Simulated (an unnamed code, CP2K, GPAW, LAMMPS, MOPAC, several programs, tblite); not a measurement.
# What cheap methods get right for Si, part 2 of 4

Aim: run Si through methods of unlike cost and see what each gets.

Several programs; a static lattice, no spin polarisation.

## Step 5: Si.sw: relaxing cell and atoms

File data.lmp:

```
crystal

4 atoms
1 atom types

0.0 3.83211679 xlo xhi
0.0 3.31871049 ylo yhi
0.0 6.34123869 zlo zhi
-1.91605840 0.00000000 0.00000000 xy xz yz

Masses

1 28.0850

Atoms

1 1 -0.00000000 2.21247366 0.39988641
2 1 1.91605840 1.10623683 3.57050575
3 1 -0.00000000 2.21247366 2.77073294
4 1 1.91605840 1.10623683 5.94135229
```

File in.lmp:

```
units metal
boundary p p p
atom_style atomic
read_data data.lmp
pair_style sw
pair_coeff * * Si.sw Si
thermo_style custom step pe press pxx pyy pzz pyz pxz pxy vol fmax
thermo_modify format float %.8f
dump 1 all custom 10 dump.lmp id type x y z fx fy fz
dump_modify 1 sort id format float %.8f
thermo 10
fix 1 all box/relax tri 0.0 vmax 0.001
min_style cg
minimize 0.0 1.0e-6 400 4000
minimize 0.0 1.0e-6 400 4000
unfix 1
undump 1
write_dump all custom end.lmp id type x y z modify sort id format float %.8f
run 0
```

Command:

```console
lmp -in in.lmp -log none -nocite
```

The program printed:

```text
using 1 OpenMP thread(s) per MPI task
Reading data file ...
  triclinic box = (0 0 0) to (3.8321168 3.3187105 6.3412387) with tilt (-1.9160584 0 0)
WARNING: Triclinic box skew is large. LAMMPS will run inefficiently. (src/src/domain.cpp:221)
  1 by 1 by 1 MPI processor grid
  reading atoms ...
  4 atoms
Neighbor list info ...
  max neighbors/atom: 2000, page size: 100000
  master list distance cutoff = 5.77118
  ghost atom cutoff = 5.77118
  binsize = 2.88559, bins = 2 2 3
  1 neighbor lists, perpetual/occasional/extra = 1 0 0
  (1) pair sw, perpetual
      attributes: full, newton on
      pair build: full/bin/atomonly
      stencil: full/bin/3d
      bin: standard
Setting up cg style minimization ...
  Unit style    : metal
  Current step  : 0
WARNING: Energy due to 6 extra global DOFs will be included in minimizer energies
 (src/src/min.cpp:222)
   Step         PotEng         Press           Pxx            Pyy            Pzz            Pyz            Pxz            Pxy           Volume          Fmax
         0  -17.34125833 -6897.47453195 132.50031705 132.50052606 -20957.42443896 -0.00000000 0.00000000 0.00289222 80.64588371 0.10471112
        10  -17.34630161 -614.12807684 355.06668444 355.10383345 -2552.55474840 -0.00000000 -0.00000000 103.59314678 80.14203066 0.00891348
        20  -17.34640000 -0.30565532 -0.38258777 -0.38239603 -0.15198217 -0.00000000 0.00000000 -0.65010604 80.09354117 0.00001122
        24  -17.34640000 0.00768948 0.01193100 0.01198816 -0.00085073 0.00000000 -0.00000000 0.00677236 80.09351642 0.00000011

0.0% CPU use with 1 MPI tasks x 1 OpenMP threads

Minimization stats:
  Stopping criterion = force tolerance
  Energy initial, next-to-last, final =
     -17.3412583283467  -17.3463999996689   -17.346399999669
  Force two-norm initial, final = 1.0755244 9.6223851e-07
  Force max component initial, final = 1.0548963 5.9802224e-07
  Final line search alpha, max atom move = 1 5.9802224e-07
  Iterations, force evaluations = 24 38

Nlocal:              4 ave           4 max           4 min
Histogram: 1 0 0 0 0 0 0 0 0 0
Nghost:            246 ave         246 max         246 min
Histogram: 1 0 0 0 0 0 0 0 0 0
Neighs:              0 ave           0 max           0 min
Histogram: 1 0 0 0 0 0 0 0 0 0
FullNghs:          152 ave         152 max         152 min
Histogram: 1 0 0 0 0 0 0 0 0 0

Total # of neighbors = 152
Ave neighs/atom = 38
Neighbor list builds = 0
Dangerous builds = 0
Setting up cg style minimization ...
  Unit style    : metal
  Current step  : 24
WARNING: Energy due to 6 extra global DOFs will be included in minimizer energies
 (src/src/min.cpp:222)
   Step         PotEng         Press           Pxx            Pyy            Pzz            Pyz            Pxz            Pxy           Volume          Fmax
        24  -17.34640000 0.00768948 0.01193100 0.01198816 -0.00085073 -0.00000000 -0.00000000 0.00677236 80.09351642 0.00000011
        25  -17.34640000 -0.00090884 -0.00037066 -0.00035668 -0.00199918 -0.00000000 -0.00000000 0.00096313 80.09351710 0.00000005

0.0% CPU use with 1 MPI tasks x 1 OpenMP threads

Minimization stats:
  Stopping criterion = force tolerance
  Energy initial, next-to-last, final =
     -17.3463999996691  -17.3463999996691  -17.3463999996691
  Force two-norm initial, final = 9.64126e-07 1.5126711e-07
  Force max component initial, final = 5.9929326e-07 9.9939969e-08
  Final line search alpha, max atom move = 1 9.9939969e-08
  Iterations, force evaluations = 1 2

Nlocal:              4 ave           4 max           4 min
Histogram: 1 0 0 0 0 0 0 0 0 0
Nghost:            246 ave         246 max         246 min
Histogram: 1 0 0 0 0 0 0 0 0 0
Neighs:              0 ave           0 max           0 min
Histogram: 1 0 0 0 0 0 0 0 0 0
FullNghs:          152 ave         152 max         152 min
Histogram: 1 0 0 0 0 0 0 0 0 0

Total # of neighbors = 152
Ave neighs/atom = 38
Neighbor list builds = 0
Dangerous builds = 0
WARNING: No fixes with time integration, atoms won't move
Setting up Verlet run ...
  Unit style    : metal
  Current step  : 25
  Time step     : 0.001
   Step         PotEng         Press           Pxx            Pyy            Pzz            Pyz            Pxz            Pxy           Volume          Fmax
        25  -17.34640000 -0.00090884 -0.00037066 -0.00035668 -0.00199918 -0.00000000 -0.00000000 0.00096313 80.09351710 0.00000005

178.9% CPU use with 1 MPI tasks x 1 OpenMP threads

Nlocal:              4 ave           4 max           4 min
Histogram: 1 0 0 0 0 0 0 0 0 0
Nghost:            246 ave         246 max         246 min
Histogram: 1 0 0 0 0 0 0 0 0 0
Neighs:              0 ave           0 max           0 min
Histogram: 1 0 0 0 0 0 0 0 0 0
FullNghs:          152 ave         152 max         152 min
Histogram: 1 0 0 0 0 0 0 0 0 0

Total # of neighbors = 152
Ave neighs/atom = 38
Neighbor list builds = 0
Dangerous builds = 0
```

The volume goes from 20.16 to 20.02 Å³ an atom.

Further single points at scaled volumes (its own cell, shape and fractional coordinates held; logs not shown):

| volume (Å³/atom) | energy (meV/atom, from the lowest) |
| --- | --- |
| 18.82 | 24.7 |
| 19.42 | 5.9 |
| 20.02 | 0.0 |
| 20.62 | 5.5 |
| 21.22 | 21.1 |

A third-order Birch-Murnaghan fit gives V₀ = 20.02 Å³ an atom and B₀ = 101 GPa, with shape and fractional coordinates held.

## Step 6: PM6 (semi-empirical, MOPAC 23.2.5)

The gap of PM6 and PM7 is a difference of Hartree-Fock-like orbital energies, with no screening; it often comes out too large, and it hangs on the parameters.

File run.mop:

```
PM6 1SCF GRADIENTS AUX(PRECISION=6) THREADS=1
crystal as a cluster of 3x3x2 conventional cells

Si -0.000000 1 2.212474 1 0.399886 1
Si 1.916058 1 1.106237 1 3.570506 1
Si -0.000000 1 2.212474 1 2.770733 1
Si 1.916058 1 1.106237 1 5.941352 1
Si -0.000000 1 2.212474 1 6.741125 1
Si 1.916058 1 1.106237 1 9.911744 1
Si -0.000000 1 2.212474 1 9.111972 1
Si 1.916058 1 1.106237 1 12.282591 1
Si -1.916058 1 5.531184 1 0.399886 1
Si 0.000000 1 4.424947 1 3.570506 1
Si -1.916058 1 5.531184 1 2.770733 1
Si 0.000000 1 4.424947 1 5.941352 1
Si -1.916058 1 5.531184 1 6.741125 1
Si 0.000000 1 4.424947 1 9.911744 1
Si -1.916058 1 5.531184 1 9.111972 1
Si 0.000000 1 4.424947 1 12.282591 1
Si -3.832117 1 8.849895 1 0.399886 1
Si -1.916058 1 7.743658 1 3.570506 1
Si -3.832117 1 8.849895 1 2.770733 1
Si -1.916058 1 7.743658 1 5.941352 1
Si -3.832117 1 8.849895 1 6.741125 1
Si -1.916058 1 7.743658 1 9.911744 1
Si -3.832117 1 8.849895 1 9.111972 1
Si -1.916058 1 7.743658 1 12.282591 1
Si 3.832117 1 2.212474 1 0.399886 1
Si 5.748175 1 1.106237 1 3.570506 1
Si 3.832117 1 2.212474 1 2.770733 1
Si 5.748175 1 1.106237 1 5.941352 1
Si 3.832117 1 2.212474 1 6.741125 1
Si 5.748175 1 1.106237 1 9.911744 1
Si 3.832117 1 2.212474 1 9.111972 1
Si 5.748175 1 1.106237 1 12.282591 1
Si 1.916058 1 5.531184 1 0.399886 1
Si 3.832117 1 4.424947 1 3.570506 1
Si 1.916058 1 5.531184 1 2.770733 1
Si 3.832117 1 4.424947 1 5.941352 1
Si 1.916058 1 5.531184 1 6.741125 1
Si 3.832117 1 4.424947 1 9.911744 1
Si 1.916058 1 5.531184 1 9.111972 1
Si 3.832117 1 4.424947 1 12.282591 1
Si 0.000000 1 8.849895 1 0.399886 1
Si 1.916058 1 7.743658 1 3.570506 1
Si 0.000000 1 8.849895 1 2.770733 1
Si 1.916058 1 7.743658 1 5.941352 1
Si 0.000000 1 8.849895 1 6.741125 1
Si 1.916058 1 7.743658 1 9.911744 1
Si 0.000000 1 8.849895 1 9.111972 1
Si 1.916058 1 7.743658 1 12.282591 1
Si 7.664234 1 2.212474 1 0.399886 1
Si 9.580292 1 1.106237 1 3.570506 1
Si 7.664234 1 2.212474 1 2.770733 1
Si 9.580292 1 1.106237 1 5.941352 1
Si 7.664234 1 2.212474 1 6.741125 1
Si 9.580292 1 1.106237 1 9.911744 1
Si 7.664234 1 2.212474 1 9.111972 1
Si 9.580292 1 1.106237 1 12.282591 1
Si 5.748175 1 5.531184 1 0.399886 1
Si 7.664234 1 4.424947 1 3.570506 1
Si 5.748175 1 5.531184 1 2.770733 1
Si 7.664234 1 4.424947 1 5.941352 1
Si 5.748175 1 5.531184 1 6.741125 1
Si 7.664234 1 4.424947 1 9.911744 1
Si 5.748175 1 5.531184 1 9.111972 1
Si 7.664234 1 4.424947 1 12.282591 1
Si 3.832117 1 8.849895 1 0.399886 1
Si 5.748175 1 7.743658 1 3.570506 1
Si 3.832117 1 8.849895 1 2.770733 1
Si 5.748175 1 7.743658 1 5.941352 1
Si 3.832117 1 8.849895 1 6.741125 1
Si 5.748175 1 7.743658 1 9.911744 1
Si 3.832117 1 8.849895 1 9.111972 1
Si 5.748175 1 7.743658 1 12.282591 1
Tv 11.496350 1 0.000000 1 0.000000 1
Tv -5.748175 1 9.956131 1 0.000000 1
Tv 0.000000 1 0.000000 1 12.682477 1
```

Command:

```console
mopac run.mop
```

The program printed, cut to the lines that bear on the results:

```text
[...]
           Empirical Formula: Si72  =    72 atoms
[...]
     SCF FIELD WAS ACHIEVED
[...]
                                                       MOPAC v23.2.5 Linux
          FINAL HEAT OF FORMATION =       -661.28109 KCAL/MOL =   -2766.80007 KJ/MOL
          H.o.F. per unit cell    =         -9.18446 KCAL, for 72 unit cells, unit cell = Si1
          GRADIENT NORM           =        318.61366          =       37.54898 PER ATOM
          IONIZATION POTENTIAL    =          6.553618 EV
          HOMO LUMO ENERGIES (EV) =         -6.554 -5.900
          NO. OF FILLED LEVELS    =        144
          MOLECULAR WEIGHT        =       2022.1560         POINT GROUP:  C2h
          VOLUME OF UNIT CELL     =       1451.626 CUBIC ANGSTROMS
          DENSITY                 =          2.313 GRAMS/CC
                              A   =         11.496 ANGSTROMS
                              B   =         11.496 ANGSTROMS
                              C   =         12.682 ANGSTROMS
[...]
 * JOB ENDED NORMALLY *
[...]
```

Gap 0.65 eV. The 72 atoms of the cluster fold only a few k-points onto the zone centre, so gap and energy may not be converged in the cluster's size.

(Continued in part 3 of 4.)
